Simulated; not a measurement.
**Fm in [Rn] 5f12 7s2: an all-electron calculation**

What are the levels of neutral fermium, how large are its shells, and how does its energy divide?

Program: a radial shooting solver on a logarithmic mesh, Libxc functionals. Level of theory: scalar-relativistic Kohn-Sham, exchange-only PBE, spin-polarised, spherical densities, finite nucleus; open shells are filled with parallel spins first. These are calculated values, not measurements, unless marked.

## (1) The atom as given

- element: fermium (Z = 100)
- charge: 0
- electrons: 100
- configuration: [Rn] 5f12 7s2
- nuclear rms radius: 5.8852 fm

Outer shells as boxes (Hund's rule):

Fm
```
[Rn] core
5f [↑↓][↑↓][↑↓][↑↓][↑↓][↑ ][↑ ]
7s [↑↓]
```

In the logs a row gives level, spin channel, occupation and eigenvalue; Etot, Ekin, Encl (electron-nucleus), Eh (Hartree) and Exc are energies, all in hartree; err is the last residual, it the number of iterations.

## (2) Self-consistent calculation

Settings of this run:

```text
Z 100
configuration [Rn] 5f12 7s2 6d0 7p0
relativity scalar-relativistic
functional pbe,
spin polarised
nucleus finite rms 5.8852 fm
c 137.035999084
```

Run with:

```bash
$ python run_ks.py task.json out
```

This one command runs every case of the session in turn.

What it wrote:

```text
1s      1   1.0000       -5238.98734513
2s      1   1.0000       -1012.35507410
2p      1   3.0000        -813.83766782
3s      1   1.0000        -262.17857693
3p      1   3.0000        -208.10232689
3d      1   5.0000        -167.05286646
4s      1   1.0000         -69.83809449
4p      1   3.0000         -52.23402622
4d      1   5.0000         -36.59619227
4f      1   7.0000         -20.78105875
5s      1   1.0000         -15.99221653
5p      1   3.0000         -10.34957057
5d      1   5.0000          -5.00080932
5f      1   7.0000          -0.16700013
6s      1   1.0000          -2.17938720
6p      1   3.0000          -0.89348450
7s      1   1.0000          -0.12856762
6d      1   0.0000          -0.00236714
7p      1   0.0000          -0.02156806
1s      2   1.0000       -5238.98734900
2s      2   1.0000       -1012.35472893
2p      2   3.0000        -813.83729871
3s      2   1.0000        -262.16800441
3p      2   3.0000        -208.09101405
3d      2   5.0000        -167.04392302
4s      2   1.0000         -69.83129386
4p      2   3.0000         -52.22839232
4d      2   5.0000         -36.58981054
4f      2   7.0000         -20.77081690
5s      2   1.0000         -15.95921380
5p      2   3.0000         -10.30746310
5d      2   5.0000          -4.95206885
5f      2   5.0000          -0.12092774
6s      2   1.0000          -2.13644210
6p      2   3.0000          -0.86400207
7s      2   1.0000          -0.12532460
6d      2   0.0000           0.00017624
7p      2   0.0000          -0.02140280
Etot -34686.37081098613
Ekin 42386.31137728991
Encl -89289.50135805897
Eh 12760.768189706283
Exc -543.9490199233568
err 1.653168454256229e-08
it 15
```

Residual by iteration: 1.4e+01, 7.4e+00, 1.9e+00, 3.6e-01, 1.9e-01, 1.6e-02, 6.4e-03, 4.2e-03, 1.4e-03, 4.0e-04, 7.4e-05, 6.0e-06, 2.7e-07, 1.6e-08, 1.6e-08.

## (3) Orbitals and density

Sizes of the orbitals, from the radial functions (bohr):

```
  level  occupation  energy (eV)      <r>  outermost maximum (interpolated)  90 % within  nodes
1s down           1      -142560  0.01200                           0.00692       0.0225      0
  1s up           1      -142560  0.01200                           0.00692       0.0225      0
  2s up           1       -27548  0.05032                            0.0423       0.0790      1
2s down           1       -27548  0.05032                            0.0423       0.0790      1
  2p up           3       -22146  0.04811                            0.0371       0.0789      0
2p down           3       -22146  0.04811                            0.0371       0.0789      0
  3s up           1      -7134.2   0.1301                             0.120        0.192      2
3s down           1      -7134.0   0.1301                             0.120        0.191      2
  3p up           3      -5662.8   0.1364                             0.125        0.204      1
3p down           3      -5662.4   0.1364                             0.125        0.204      1
  3d up           5      -4545.7   0.1247                             0.103        0.193      0
3d down           5      -4545.5   0.1246                             0.103        0.193      0
  4s up           1      -1900.4   0.2794                             0.267        0.399      3
4s down           1      -1900.2   0.2794                             0.267        0.399      3
  4p up           3      -1421.4   0.3047                             0.289        0.439      2
4p down           3      -1421.2   0.3047                             0.289        0.439      2
  4d up           5      -995.83   0.3149                             0.292        0.464      1
4d down           5      -995.66   0.3149                             0.292        0.464      1
  4f up           7      -565.48   0.3047                             0.250        0.467      0
4f down           7      -565.20   0.3047                             0.250        0.467      0
  5s up           1      -435.17   0.5670                             0.543        0.798      4
5s down           1      -434.27   0.5666                             0.543        0.798      4
  5p up           3      -281.63   0.6435                             0.608        0.913      3
5p down           3      -280.48   0.6430                             0.608        0.913      3
  5d up           5      -136.08   0.7435                             0.678         1.08      2
5d down           5      -134.75   0.7429                             0.678         1.08      2
  6s up           1      -59.304    1.251                              1.14         1.78      5
6s down           1      -58.136    1.256                              1.14         1.79      5
  6p up           3      -24.313    1.609                              1.39         2.35      4
6p down           3      -23.511    1.621                              1.40         2.37      4
  5f up           7       -4.544    1.121                             0.825         1.82      1
  7s up           1       -3.499    3.937                              3.20         5.94      6
7s down           1       -3.410    3.988                              3.23         6.03      6
5f down           5       -3.291    1.140                             0.825         1.86      1
```

Radial density 4πr²ρ:

```
r (bohr)  4πr²ρ (e/bohr)
0.000689           22.06
 0.00112           39.67
 0.00183           67.16
 0.00296           102.9
 0.00481           137.4
 0.00784           148.3
  0.0127           132.1
  0.0206           143.9
  0.0336           198.6
  0.0544           171.6
  0.0885           184.3
   0.144           155.8
   0.233           143.6
   0.380           80.70
   0.619           51.22
   1.000           25.85
    1.63           9.348
    2.65           1.754
    4.29          0.5128
    6.99         0.07533
```

Electron localisation function: r (bohr), ELF and a bar.

```
 0.000500  1.00 ##############################
 0.000815  1.00 ##############################
  0.00132  1.00 ##############################
  0.00215  1.00 ##############################
  0.00350  1.00 ##############################
  0.00565  0.98 #############################
  0.00920  0.81 ########################
   0.0150  0.36 ###########
   0.0242  0.53 ################
   0.0395  0.73 ######################
   0.0643  0.35 ###########
    0.104  0.68 #####################
    0.169  0.33 ##########
    0.276  0.71 #####################
    0.446  0.29 #########
    0.726  0.62 ###################
     1.18  0.46 ##############
     1.91  0.40 ############
     3.11  0.15 #####
     5.07  0.82 #########################
     8.20  0.93 ############################
```

Slater integrals of the outer shells (eV):

```
integral  shells   value
      F0  7s, 7s   6.259
      F0  7s, 5f   8.082
      G3  7s, 5f   0.378
      F0  7s, 6p   7.870
      G1  7s, 6p   0.731
      F0  5f, 5f  22.382
      F2  5f, 5f  10.921
      F4  5f, 5f   7.086
      F6  5f, 5f   5.190
      F0  5f, 6p  17.352
```

X-ray form factor f at sin θ/λ (1/Å): 0.05: 98.45, 0.15: 90.28, 0.25: 80.63, 0.4: 67.42, 0.6: 54.63, 1: 39.16, 1.5: 27.89.

## (4) Summary of results

| quantity | value |
| --- | --- |
| total energy | -34686.3708 hartree |
| exchange-correlation share of it | 1.57 % |
| −T/E | 1.2220 |
| highest occupied level | 5f down, -3.291 eV |
| most extended occupied level | 7s down, <r> = 3.99 bohr |
| radius at density 0.001 e/bohr³ | 5.04 bohr |
| maxima of the radial density | 5 |
| ionisation energy, NIST | 6.5 (semi-emp.) eV |

7 principal shells are occupied and 5 maxima appear in the radial density; where shells overlap, one shows as a shoulder or not at all. −T/E is 1.222: with relativity the kinetic term as defined here no longer equals −E. The top level binds by 3.291 eV, 51 % of the NIST ionisation energy of 6.5 eV; the potential of a semilocal functional falls off too fast, so its top eigenvalue is too shallow. Open shells are spherical and high-spin; term and fine-structure splittings are not resolved. Spin-orbit splitting is averaged out at the scalar-relativistic level.

Timing: the run behind this took 0.48 s (wall time) on one thread (processor not recorded).
